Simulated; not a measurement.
# LaAl5Cl: from a guess to a relaxed structure, part 2 of 3

The task: take a trial cell of LaAl5Cl to zero force and stress.

DFT PBE, scalar-relativistic, plane waves, PAW.

**3. A loose first relaxation**

input.yaml reads:

```yaml
crystal:
  lattice:
    - [4.34671353, 0.0, 0.0]
    - [0.0, 4.34671353, 0.0]
    - [0.0, 0.0, 6.97970698]
  atoms:
    - { symbol: La, position: [0.0, 0.0, 0.0] }
    - { symbol: Al, position: [0.5, 0.5, 0.0] }
    - { symbol: Al, position: [0.5, 0.0, 0.69856846] }
    - { symbol: Al, position: [0.0, 0.5, 0.30143154] }
    - { symbol: Al, position: [0.5, 0.0, 0.30143154] }
    - { symbol: Al, position: [0.0, 0.5, 0.69856846] }
    - { symbol: Cl, position: [0.0, 0.0, 0.5] }
basis:
  ecutwfc: 420
kpoints:
  mp_grid: { grid: [4, 4, 4] }
hamiltonian:
  xc: pbe
scf:
  occupations: { method: gaussian, width: 0.1 }
  lower_state_search: "off"
output:
  forces: true
  stress: true
  eigenvalues: true
relax:
  adjacent_minimum: "off"
  f_tol: 0.04
  max_steps: 70
  cell: { stress_tol: 0.4 }
```

On the command line:

```
$ dft run input.yaml --threads 1 --pin off --max-ram 2048MiB --backend cpu --events-out ev --progress --plain --runs-dir out
```

Log:

```text
Warning: RAYON_NUM_THREADS=1 ignored (pool sized by the plan → 1); use --threads N
Engine: dft, aarch64-unknown-linux-gnu
Pseudopotentials: kind: paw
Pseudopotential: La, paw, valence charge 11, recommended cutoff 420 eV (normal), La.paw
Pseudopotential: Al, paw, valence charge 3, recommended cutoff 420 eV (normal), Al.paw
Pseudopotential: Cl, paw, valence charge 7, recommended cutoff 420 eV (normal), Cl.paw
Functional definition: PBE
  parameter kappa = 0.804
  parameter beta = 0.06672455060314922
  exchange = pbe_x(kappa = kappa, mu = beta*pi^2/3)
  correlation = pbe_c(beta = beta)
Crystal: 7 atoms, lattice volume = 131.874 Å³
Basis set: ecut = 420 eV, 2583 PW (Γ), exchange–correlation on 60×60×96 points (8 copies of the dense FFT grid, shifted against one another)
Bands: 24, of which v1, the nominal top of the filled ones, is band 17 counted from 1 (16 counted from 0)
Symmetry: 16 space group operations
Space group: P4/mmm (ITA 123), of the structure as read, at distance tolerance 5.1e-5 Å
k-points: 18 of 64
Non-local potential: La, projectors of the file, l = 0: 3, l = 1: 2, l = 2: 2, l = 3: 3
Non-local potential: Al, projectors of the file, l = 0: 2, l = 1: 2, l = 2: 1
Non-local potential: Cl, projectors of the file, l = 0: 2, l = 1: 2, l = 2: 2
PAW form: soft (Blöchl's): semilocal exchange-correlation on the pseudo side does not see the compensation charge
PAW one-centre angular grid: La, 590 points (default); XC on 64 Gauss nodes
PAW one-centre angular grid: Al, 110 points (default); XC on 64 Gauss nodes
PAW one-centre angular grid: Cl, 110 points (default); XC on 64 Gauss nodes
Initial density: superposition of atomic densities (neutral atoms: chi_scale 0, normalization atom), corrected by the library's trained network
Initial wavefunctions: pseudopotential atomic-orbital guess
Functional: x = pbe(κ = 0.804, μ = 0.2195149727645171), c = pbe(β = 0.06672455060314922)
SCF iter   1: F=—  HF=-10014.839054 eV  |F-HF|=—  |Δ(HF+E_count)|=         —  Δρ=4.43e-3  dr2=7.30e-2  ethr=1.77e-3  ⟨swp⟩=6.3  Hψ=2209  notcnv=0
preconditioner: auto → Kerker (q_TF=auto, 2.166 Å⁻¹)  [metal: Δε(μ)=0.036 eV  Ē_g=8.329 eV  σ=0.100 eV  W_gap=0.20  n_scr=20 (ndim 8)  ℏωp=17.4 eV  f_vac=0.000  D(μ)=3.96/eV (n_scr^D=36)]
SCF iter   2: F=—  HF=-10014.828854 eV  |F-HF|=—  |Δ(HF+E_count)|=   1.02e-2  Δρ=2.38e-3  dr2=2.13e-2  ethr=2.21e-4  ⟨swp⟩=1.3  Hψ=588  notcnv=0  defer=10
SCF iter   3: F=—  HF=-10014.825465 eV  |F-HF|=—  |Δ(HF+E_count)|=   3.39e-3  Δρ=4.36e-4  dr2=3.54e-4  ethr=6.44e-5  ⟨swp⟩=2.6  Hψ=645  notcnv=0  defer=10
SCF iter   4: F=—  HF=-10014.825456 eV  |F-HF|=—  |Δ(HF+E_count)|=   8.37e-6  Δρ=1.45e-4  dr2=5.43e-5  ethr=1.07e-6  ⟨swp⟩=2.6  Hψ=638  notcnv=0  defer=10
SCF iter   5: F=—  HF=-10014.825691 eV  |F-HF|=—  |Δ(HF+E_count)|=   2.35e-4  Δρ=4.55e-5  dr2=5.69e-6  ethr=1.65e-7  ⟨swp⟩=2.3  Hψ=560  notcnv=0  defer=11
SCF iter   6: F=—  HF=-10014.825691 eV  |F-HF|=—  |Δ(HF+E_count)|=   1.93e-7  Δρ=1.18e-5  dr2=4.80e-7  ethr=1.72e-8  ⟨swp⟩=2.6  Hψ=610  notcnv=0  defer=11
SCF iter   7: F=-10014.825691 eV  HF=-10014.825691 eV  |F-HF|=7.37e-9  |Δ(HF+E_count)|=   5.58e-8  Δρ=2.59e-6  dr2=1.76e-8  ethr=3.03e-10  ⟨swp⟩=10.1  Hψ=2058  notcnv=0
SCF 1 converged in 7 iterations: F = -10014.825691 eV  dr2 = 1.76e-8
relax step   1: F+E_penalty+E_count = -10014.82569073 eV  Δ(F+E_penalty+E_count) = +0.000e0 eV  max|allowed force component| = 4.519e-2 eV/Å  Δτ_max = 0.0000 Å  P = +11.855 GPa  Ω = 131.874 Å³  (7 SCF iters, dr2 threshold 1.00e-7 eV, accepted)
Crystal: 7 atoms, lattice volume = 147.573 Å³
Basis set: ecut = 420 eV, 2855 PW (Γ), exchange–correlation on 60×60×96 points (8 copies of the dense FFT grid, shifted against one another)
Initial density: handed on by an earlier stage of this run
Initial wavefunctions: those handed on with the density
SCF iter   1: F=—  HF=-10016.063840 eV  |F-HF|=—  |Δ(HF+E_count)|=         —  Δρ=1.48e-2  dr2=2.92e0  ethr=3.10e-3  ⟨swp⟩=11.8  Hψ=2610  notcnv=0
preconditioner: auto → Kerker (q_TF=auto, 2.126 Å⁻¹)  [metal: Δε(μ)=0.034 eV  Ē_g=8.167 eV  σ=0.100 eV  W_gap=0.19  n_scr=20 (ndim 8)  ℏωp=16.5 eV  f_vac=0.000  D(μ)=4.58/eV (n_scr^D=36)]
SCF iter   2: F=—  HF=-10015.730510 eV  |F-HF|=—  |Δ(HF+E_count)|=   3.33e-1  Δρ=6.90e-3  dr2=6.72e-1  ethr=3.10e-3  ⟨swp⟩=3.1  Hψ=722  notcnv=0  defer=34
SCF iter   3: F=—  HF=-10015.635374 eV  |F-HF|=—  |Δ(HF+E_count)|=   9.51e-2  Δρ=1.81e-3  dr2=1.44e-2  ethr=2.04e-3  ⟨swp⟩=2.9  Hψ=627  notcnv=0  defer=34
SCF iter   4: F=—  HF=-10015.633344 eV  |F-HF|=—  |Δ(HF+E_count)|=   2.03e-3  Δρ=5.02e-4  dr2=7.86e-4  ethr=4.36e-5  ⟨swp⟩=2.7  Hψ=848  notcnv=0  defer=37
SCF iter   5: F=—  HF=-10015.633331 eV  |F-HF|=—  |Δ(HF+E_count)|=   1.25e-5  Δρ=1.68e-4  dr2=9.79e-5  ethr=2.38e-6  ⟨swp⟩=2.2  Hψ=645  notcnv=0  defer=37
SCF iter   6: F=—  HF=-10015.633408 eV  |F-HF|=—  |Δ(HF+E_count)|=   7.71e-5  Δρ=5.08e-5  dr2=9.10e-6  ethr=2.97e-7  ⟨swp⟩=2.6  Hψ=635  notcnv=0  defer=37
SCF iter   7: F=—  HF=-10015.633408 eV  |F-HF|=—  |Δ(HF+E_count)|=   5.22e-7  Δρ=1.80e-5  dr2=9.15e-7  ethr=2.76e-8  ⟨swp⟩=2.6  Hψ=606  notcnv=0  defer=37
SCF iter   8: F=-10015.633408 eV  HF=-10015.633408 eV  |F-HF|=6.47e-9  |Δ(HF+E_count)|=   1.48e-8  Δρ=3.15e-6  dr2=2.74e-8  ethr=2.12e-9  ⟨swp⟩=11.8  Hψ=2248  notcnv=0
SCF 2 converged in 8 iterations: F = -10015.633408 eV  dr2 = 2.74e-8
relax step   2: F+E_penalty+E_count = -10015.63340774 eV  Δ(F+E_penalty+E_count) = -8.077e-1 eV  max|allowed force component| = 2.359e-1 eV/Å  Δτ_max = 0.0236 Å  P = +3.594 GPa  Ω = 147.573 Å³  energy of the carried Pulay correction = -3.150e-3 eV  (8 SCF iters, dr2 threshold 7.00e-7 eV, accepted)
Crystal: 7 atoms, lattice volume = 156.244 Å³
Basis set: ecut = 420 eV, 3015 PW (Γ), exchange–correlation on 60×60×96 points (8 copies of the dense FFT grid, shifted against one another)
iter 1 solved again at ethr=1.38e-3 eV; its pass at ethr=3.10e-3 eV (dr2=4.56e-1 eV) is discarded
SCF iter   1: F=—  HF=-10016.002982 eV  |F-HF|=—  |Δ(HF+E_count)|=         —  Δρ=6.73e-3  dr2=4.56e-1  ethr=1.38e-3  ⟨swp⟩=1.0  Hψ=3465  notcnv=0
preconditioner: auto → Kerker (q_TF=auto, 2.105 Å⁻¹)  [metal: Δε(μ)=0.021 eV  Ē_g=5.427 eV  σ=0.100 eV  W_gap=0.12  n_scr=28 (ndim 8)  ℏωp=14.2 eV  f_vac=0.000  D(μ)=3.91/eV (n_scr^D=28)]
SCF iter   2: F=—  HF=-10015.943173 eV  |F-HF|=—  |Δ(HF+E_count)|=   5.98e-2  Δρ=3.26e-3  dr2=1.23e-1  ethr=1.38e-3  ⟨swp⟩=2.7  Hψ=574  notcnv=0
SCF iter   3: F=—  HF=-10015.923938 eV  |F-HF|=—  |Δ(HF+E_count)|=   1.92e-2  Δρ=7.48e-4  dr2=2.41e-3  ethr=3.72e-4  ⟨swp⟩=2.6  Hψ=730  notcnv=0  defer=15
SCF iter   4: F=—  HF=-10015.923892 eV  |F-HF|=—  |Δ(HF+E_count)|=   4.62e-5  Δρ=2.61e-4  dr2=1.26e-4  ethr=7.31e-6  ⟨swp⟩=2.3  Hψ=755  notcnv=0  defer=19
SCF iter   5: F=—  HF=-10015.923739 eV  |F-HF|=—  |Δ(HF+E_count)|=   1.53e-4  Δρ=7.38e-5  dr2=1.51e-5  ethr=3.82e-7  ⟨swp⟩=2.7  Hψ=730  notcnv=0  defer=20
SCF iter   6: F=-10015.923737 eV  HF=-10015.923737 eV  |F-HF|=3.10e-9  |Δ(HF+E_count)|=   2.03e-6  Δρ=1.93e-5  dr2=6.46e-7  ethr=2.12e-9  ⟨swp⟩=9.8  Hψ=2816  notcnv=0
SCF 3 converged in 6 iterations: F = -10015.923737 eV  dr2 = 6.46e-7
relax step   3: F+E_penalty+E_count = -10015.92373737 eV  Δ(F+E_penalty+E_count) = -2.903e-1 eV  max|allowed force component| = 6.521e-2 eV/Å  Δτ_max = 0.0357 Å  P = +0.686 GPa  Ω = 156.244 Å³  energy of the carried Pulay correction = -4.743e-3 eV  (6 SCF iters, dr2 threshold 7.00e-7 eV, accepted)
Crystal: 7 atoms, lattice volume = 159.011 Å³
Basis set: ecut = 420 eV, 3099 PW (Γ), exchange–correlation on 60×60×96 points (8 copies of the dense FFT grid, shifted against one another)
iter 1 solved again at ethr=2.75e-4 eV; its pass at ethr=3.10e-3 eV (dr2=9.08e-2 eV) is discarded
SCF iter   1: F=—  HF=-10015.998233 eV  |F-HF|=—  |Δ(HF+E_count)|=         —  Δρ=3.57e-3  dr2=9.26e-2  ethr=2.75e-4  ⟨swp⟩=1.8  Hψ=3208  notcnv=0
preconditioner: auto → Kerker (q_TF=auto, 2.099 Å⁻¹)  [metal: Δε(μ)=0.024 eV  Ē_g=5.258 eV  σ=0.100 eV  W_gap=0.13  n_scr=28 (ndim 8)  ℏωp=14.1 eV  f_vac=0.000  D(μ)=5.22/eV (n_scr^D=36)]
SCF iter   2: F=—  HF=-10015.985513 eV  |F-HF|=—  |Δ(HF+E_count)|=   1.27e-2  Δρ=1.59e-3  dr2=2.09e-2  ethr=2.75e-4  ⟨swp⟩=1.2  Hψ=439  notcnv=0
SCF iter   3: F=—  HF=-10015.982143 eV  |F-HF|=—  |Δ(HF+E_count)|=   3.37e-3  Δρ=3.65e-4  dr2=4.93e-4  ethr=6.34e-5  ⟨swp⟩=2.3  Hψ=678  notcnv=0
SCF iter   4: F=—  HF=-10015.981924 eV  |F-HF|=—  |Δ(HF+E_count)|=   2.19e-4  Δρ=1.28e-4  dr2=4.23e-5  ethr=1.49e-6  ⟨swp⟩=2.3  Hψ=652  notcnv=0
SCF iter   5: F=—  HF=-10015.981923 eV  |F-HF|=—  |Δ(HF+E_count)|=   3.56e-7  Δρ=2.63e-5  dr2=2.19e-6  ethr=1.28e-7  ⟨swp⟩=2.3  Hψ=677  notcnv=0
SCF iter   6: F=-10015.981923 eV  HF=-10015.981923 eV  |F-HF|=5.46e-8  |Δ(HF+E_count)|=   4.15e-8  Δρ=8.14e-6  dr2=1.83e-7  ethr=2.12e-9  ⟨swp⟩=8.6  Hψ=2463  notcnv=0
the search or the solves at the SCF's close seem to have found levels that the self-consistency loop had missed (the run counts 1). By its estimate they hold under 1e-12 electrons; where the run keeps them, the occupations were computed again with them
SCF 4 converged in 6 iterations: F = -10015.981923 eV  dr2 = 1.83e-7
relax step   4: F+E_penalty+E_count = -10015.98192336 eV  Δ(F+E_penalty+E_count) = -5.819e-2 eV  max|allowed force component| = 3.900e-2 eV/Å  Δτ_max = 0.0221 Å  P = +0.026 GPa  Ω = 159.011 Å³  energy of the carried Pulay correction = -5.232e-3 eV  (6 SCF iters, dr2 threshold 7.00e-7 eV, accepted)
Crystal: 7 atoms, lattice volume = 161.112 Å³
Basis set: ecut = 420 eV, 3137 PW (Γ), exchange–correlation on 60×60×96 points (8 copies of the dense FFT grid, shifted against one another)
iter 1 solved again at ethr=7.67e-4 eV; its pass at ethr=3.10e-3 eV (dr2=2.53e-1 eV) is discarded
SCF iter   1: F=—  HF=-10016.092850 eV  |F-HF|=—  |Δ(HF+E_count)|=         —  Δρ=6.79e-3  dr2=2.53e-1  ethr=7.67e-4  ⟨swp⟩=1.8  Hψ=3537  notcnv=0
preconditioner: auto → Kerker (q_TF=auto, 2.095 Å⁻¹)  [metal: Δε(μ)=0.084 eV  Ē_g=5.242 eV  σ=0.100 eV  W_gap=0.42  n_scr=28 (ndim 8)  ℏωp=14.0 eV  f_vac=0.000  D(μ)=3.67/eV (n_scr^D=28)]
SCF iter   2: F=—  HF=-10016.051742 eV  |F-HF|=—  |Δ(HF+E_count)|=   4.11e-2  Δρ=3.61e-3  dr2=7.75e-2  ethr=7.67e-4  ⟨swp⟩=2.7  Hψ=580  notcnv=0
SCF iter   3: F=—  HF=-10016.034929 eV  |F-HF|=—  |Δ(HF+E_count)|=   1.68e-2  Δρ=6.44e-4  dr2=5.88e-4  ethr=2.35e-4  ⟨swp⟩=2.6  Hψ=838  notcnv=0
SCF iter   4: F=—  HF=-10016.034747 eV  |F-HF|=—  |Δ(HF+E_count)|=   1.82e-4  Δρ=2.40e-4  dr2=1.55e-4  ethr=1.78e-6  ⟨swp⟩=2.1  Hψ=808  notcnv=0
SCF iter   5: F=—  HF=-10016.034734 eV  |F-HF|=—  |Δ(HF+E_count)|=   1.28e-5  Δρ=9.33e-5  dr2=2.74e-5  ethr=4.69e-7  ⟨swp⟩=1.7  Hψ=508  notcnv=0
SCF iter   6: F=—  HF=-10016.034732 eV  |F-HF|=—  |Δ(HF+E_count)|=   2.45e-6  Δρ=2.04e-5  dr2=1.33e-6  ethr=8.32e-8  ⟨swp⟩=2.6  Hψ=641  notcnv=0
SCF iter   7: F=-10016.034732 eV  HF=-10016.034732 eV  |F-HF|=3.87e-8  |Δ(HF+E_count)|=   9.31e-8  Δρ=4.83e-6  dr2=9.21e-8  ethr=2.12e-9  ⟨swp⟩=8.9  Hψ=2333  notcnv=0
SCF 5 converged in 7 iterations: F = -10016.034732 eV  dr2 = 9.21e-8
relax step   5: F+E_penalty+E_count = -10016.03473185 eV  Δ(F+E_penalty+E_count) = -5.281e-2 eV  max|allowed force component| = 7.403e-2 eV/Å  Δτ_max = 0.0191 Å  P = -0.354 GPa  Ω = 161.112 Å³  energy of the carried Pulay correction = -5.597e-3 eV  (7 SCF iters, dr2 threshold 7.00e-7 eV, accepted)
Crystal: 7 atoms, lattice volume = 160.320 Å³
Basis set: ecut = 420 eV, 3145 PW (Γ), exchange–correlation on 60×60×96 points (8 copies of the dense FFT grid, shifted against one another)
iter 1 solved again at ethr=1.78e-5 eV; its pass at ethr=3.10e-3 eV (dr2=5.87e-3 eV) is discarded
SCF iter   1: F=—  HF=-10016.039851 eV  |F-HF|=—  |Δ(HF+E_count)|=         —  Δρ=9.76e-4  dr2=6.12e-3  ethr=1.78e-5  ⟨swp⟩=2.2  Hψ=3207  notcnv=0
preconditioner: auto → Kerker (q_TF=auto, 2.096 Å⁻¹)  [metal: Δε(μ)=0.065 eV  Ē_g=5.160 eV  σ=0.100 eV  W_gap=0.33  n_scr=28 (ndim 8)  ℏωp=14.1 eV  f_vac=0.000  D(μ)=3.76/eV (n_scr^D=28)]
SCF iter   2: F=—  HF=-10016.038878 eV  |F-HF|=—  |Δ(HF+E_count)|=   9.72e-4  Δρ=4.86e-4  dr2=1.86e-3  ethr=1.78e-5  ⟨swp⟩=1.1  Hψ=444  notcnv=0
SCF iter   3: F=—  HF=-10016.038562 eV  |F-HF|=—  |Δ(HF+E_count)|=   3.16e-4  Δρ=1.30e-4  dr2=3.19e-5  ethr=5.65e-6  ⟨swp⟩=2.0  Hψ=579  notcnv=0
SCF iter   4: F=—  HF=-10016.038416 eV  |F-HF|=—  |Δ(HF+E_count)|=   1.46e-4  Δρ=3.48e-5  dr2=5.89e-6  ethr=9.66e-8  ⟨swp⟩=2.1  Hψ=710  notcnv=0
SCF iter   5: F=-10016.038415 eV  HF=-10016.038415 eV  |F-HF|=1.50e-7  |Δ(HF+E_count)|=   8.66e-7  Δρ=9.64e-6  dr2=3.51e-7  ethr=1.33e-9  ⟨swp⟩=6.5  Hψ=2665  notcnv=0
SCF 6 converged in 5 iterations: F = -10016.038415 eV  dr2 = 3.51e-7
relax step   6: F+E_penalty+E_count = -10016.03841481 eV  Δ(F+E_penalty+E_count) = -3.683e-3 eV  max|allowed force component| = 1.784e-2 eV/Å  Δτ_max = 0.0116 Å  P = -0.156 GPa  Ω = 160.320 Å³  energy of the carried Pulay correction = -5.460e-3 eV  (5 SCF iters, dr2 threshold 4.40e-7 eV, accepted)
Basis set: ecut = 420 eV, 3145 PW (Γ), exchange–correlation on 72×72×90 points (8 copies of the dense FFT grid, shifted against one another)
Initial wavefunctions: pseudopotential atomic-orbital guess (no wavefunctions were taken with the density)
iter 1 solved again at ethr=1.86e-7 eV; its pass at ethr=3.10e-3 eV (dr2=6.15e-5 eV) is discarded
SCF iter   1: F=—  HF=-10016.073968 eV  |F-HF|=—  |Δ(HF+E_count)|=         —  Δρ=3.98e-4  dr2=3.82e-5  ethr=1.86e-7  ⟨swp⟩=3.4  Hψ=3495  notcnv=0
preconditioner: auto → Kerker (q_TF=auto, 2.096 Å⁻¹)  [metal: Δε(μ)=0.038 eV  Ē_g=5.182 eV  σ=0.100 eV  W_gap=0.20  n_scr=28 (ndim 8)  ℏωp=14.1 eV  f_vac=0.000  D(μ)=3.87/eV (n_scr^D=28)]
SCF iter   2: F=—  HF=-10016.074314 eV  |F-HF|=—  |Δ(HF+E_count)|=   3.47e-4  Δρ=2.11e-4  dr2=1.09e-5  ethr=1.16e-7  ⟨swp⟩=2.4  Hψ=722  notcnv=0
SCF iter   3: F=—  HF=-10016.074399 eV  |F-HF|=—  |Δ(HF+E_count)|=   8.44e-5  Δρ=8.60e-6  dr2=5.74e-8  ethr=3.29e-8  ⟨swp⟩=2.0  Hψ=725  notcnv=0
SCF iter   4: F=—  HF=-10016.074396 eV  |F-HF|=—  |Δ(HF+E_count)|=   2.48e-6  Δρ=2.60e-6  dr2=8.76e-9  ethr=1.36e-11  ⟨swp⟩=7.0  Hψ=2066  notcnv=0
SCF iter   5: F=-10016.074396 eV  HF=-10016.074396 eV  |F-HF|=5.46e-11  |Δ(HF+E_count)|=   3.64e-9  Δρ=4.55e-7  dr2=5.02e-10  ethr=1.36e-11  ⟨swp⟩=4.1  Hψ=1409  notcnv=0
SCF 7 converged in 5 iterations: F = -10016.074396 eV  dr2 = 5.02e-10
relax step   7: F+E_penalty+E_count = -10016.07439627 eV  Δ(F+E_penalty+E_count) = -3.598e-2 eV  max|allowed force component| = 1.736e-2 eV/Å  Δτ_max = 0.0000 Å  P = +0.077 GPa  Ω = 160.320 Å³  stress off target by 2.37e-1 GPa  SCF on the basis re-selected at this cell (its energy is not comparable with the rows above)  (5 SCF iters)
basis re-selected at this cell: Δ(F+E_penalty+E_count) = -3.598e-2 eV, ΔP = +0.233 GPa vs the last step (what re-selecting the basis moved, of the pressure what is left beyond the Pulay correction that the steps carried, after the strain that the cell walked since its last selection, with what the two solves' SCF thresholds leave and, on support functions, any second-order correction that the steps lacked; it is no measure of the basis error at this ecutwfc). The dense FFT grid was sized anew with the basis: this SCF ran on 36×36×45 points, the steps before it on 30×30×48, so part of this shift can come from that change (see relax.cell in the input reference). This SCF's stress stands 2.37e-1 GPa from its target on what of the cell is left free (relax.cell.stress_tol is 4.00e-1 GPa) and its largest allowed force component is 1.74e-2 eV/Å (relax.f_tol is 4.00e-2 eV/Å): within both
SCF converged after 5 iterations
Free energy (F): -10016.074396 eV
Harris-Foulkes:  -10016.074396 eV  (|F-HF|=5.46e-11)
Internal energy: -10016.055003 eV  (E = F + TS)
E sigma→0 (E₀):  -10016.064700 eV
Entropy (-TS):   -0.019393 eV (-2.770 meV/atom)
Fermi energy:    7.218108 eV
--- Per-component energies (eV) ---
  E_band       = -51.977843
  E_kinetic    = 457.611548
  E_local      = -811.524653  (includes V_loc(G=0)·N_el)
  E_nonlocal   = 178.693949
  E_hartree    = 304.225524
  E_xc         = -439.819825
  E_vxc        = -407.387979  (∫ρ·V_xc dr)
  E_paw        = -8411.560257  (= ΣΔE_a)
  E_vpaw       = -77.821831  (= ΣTr[D̂ρ^β])
  E_aug_tail   = 0.000083  (compensation charges beyond the density's cutoff)
  E_ewald      = -1293.681372
  E_smearing   = -0.019393  (= −TS)
  E_closure    = -0.000000  (closes the sum)
  Σ components = -10016.074396   (vs F -10016.074396, Δ=0.00e0)
--- Forces (eV/Å), atoms counted from 1 ---
  atom   1  La    -0.00000000    -0.00000000     0.00000000
  atom   2  Al     0.00000000     0.00000000     0.00000000
  atom   3  Al     0.00000000     0.00000000    -0.01736068
  atom   4  Al     0.00000000     0.00000000     0.01736068
  atom   5  Al     0.00000000     0.00000000     0.01736068
  atom   6  Al     0.00000000     0.00000000    -0.01736068
  atom   7  Cl    -0.00000000    -0.00000000     0.00000000
  max |Σ_I F_I| component: 1.04e-17 eV/Å
--- Stress (GPa, compression-positive) ---
        0.234406      -0.000000       0.000000
       -0.000000       0.234406       0.000000
        0.000000       0.000000      -0.237287
  P = ⅓ Tr σ = 0.0772 GPa (0.772 kbar)
--- Band table (eV; the first three rows and the last of 18) ---
  k-point 0: bands = ["-25.4399", "-10.3231", "-9.4755", "-9.2670", "-9.2670", "-0.3745", "0.5574", "0.7942", "0.7942", "2.6167", "3.4502", "3.8155", "5.6573", "5.7498", "5.7498", "6.2543", "6.2543", "6.2631", "7.5050", "8.1527", "8.9234", "9.0599", "9.0599", "9.1601"]
  k-point 1: bands = ["-25.4397", "-10.4896", "-9.2663", "-9.2663", "-9.2462", "-0.5265", "0.6480", "0.7485", "0.7485", "2.2338", "2.8271", "4.5271", "5.2985", "5.9401", "5.9401", "6.4266", "6.4266", "7.5819", "7.8948", "8.2143", "8.8572", "8.8572", "9.0935", "9.1295"]
  k-point 2: bands = ["-25.4396", "-10.6104", "-9.2656", "-9.2656", "-9.0604", "-0.7159", "0.7047", "0.7047", "1.1816", "1.2316", "3.3309", "3.6264", "6.0814", "6.0814", "6.6812", "6.7436", "6.7436", "7.6877", "8.2850", "8.4459", "8.5521", "8.5521", "8.9143", "9.0904"]
  k-point 17: bands = ["-25.4350", "-10.5388", "-9.3527", "-9.3527", "-9.0445", "-0.5636", "-0.5636", "0.3676", "1.7024", "3.0875", "3.0875", "4.0164", "4.6551", "4.6551", "7.3978", "7.3978", "7.5042", "7.5786", "8.2649", "8.2649", "8.6476", "8.8741", "9.1661", "9.1661"]
--- Relaxed structure (6 steps of the walk, 6 accepted, 1 SCFs on fresh bases) ---
  F+E_penalty+E_count = -10016.07439627 eV   max|allowed force component| = 1.736e-2 eV/Å   (the final SCF, on the basis selected at the relaxed cell)
  cell:  # Å, volume = 160.3196 Å³
    - [4.991926327342568, -2.6314901238382864e-33, 0.0]
    - [-2.6314901238382864e-33, 4.991926327342568, 0.0]
    - [0.0, 0.0, 6.433542400761016]
  atoms:
    - { symbol: La, position: [8.713193545201608e-35, -9.692315180814502e-36, 3.550545031981532e-20] }
    - { symbol: Al, position: [0.5, 0.5, 3.550545031981532e-20] }
    - { symbol: Al, position: [0.5, -8.307698726412431e-36, 0.7045298869020103] }
    - { symbol: Al, position: [-7.763742262183042e-35, 0.5, 0.2954701130979895] }
    - { symbol: Al, position: [0.5, -4.1538493632062156e-36, 0.2954701130979895] }
    - { symbol: Al, position: [-1.2402207384429989e-34, 0.5, 0.7045298869020103] }
    - { symbol: Cl, position: [-9.148358716585117e-35, 1.3846164544020722e-36, 0.5] }
```

Run time: 28 s. Hardware: 1 thread of Arm Neoverse V2, shared host; peak memory 0.41 GiB.

Step by step:

```csv
step,energy from step 1 (eV/cell),largest force component (eV/Å),pressure (GPa),volume (Å³)
1,0.0000,0.0452,11.85,131.87
2,-0.8077,0.2359,3.59,147.57
3,-1.0980,0.0652,0.69,156.24
4,-1.1562,0.0390,0.03,159.01
5,-1.2090,0.0740,-0.35,161.11
6,-1.2127,0.0178,-0.16,160.32
7,-1.2487,0.0174,0.08,160.32
```

Step 1 is the start. Step 7 repeats the geometry before it on a plane-wave basis chosen anew for that cell, so its energy need not be comparable with the rows above.

|  | before | after | change |
| --- | --- | --- | --- |
| a (Å) | 4.347 | 4.992 | +14.8 % |
| b (Å) | 4.347 | 4.992 | +14.8 % |
| c (Å) | 6.980 | 6.434 | -7.8 % |
| volume (Å³/atom) | 18.84 | 22.90 | +21.6 % |
| shortest distance (Å) | 2.578 | 2.632 | +2.1 % |
| space group (0.01 Å) | P4/mmm | P4/mmm | same |

Forces and stress were held to the start's 16 operations: a distortion of lower symmetry was not tested.

[end of part 2 of 3]
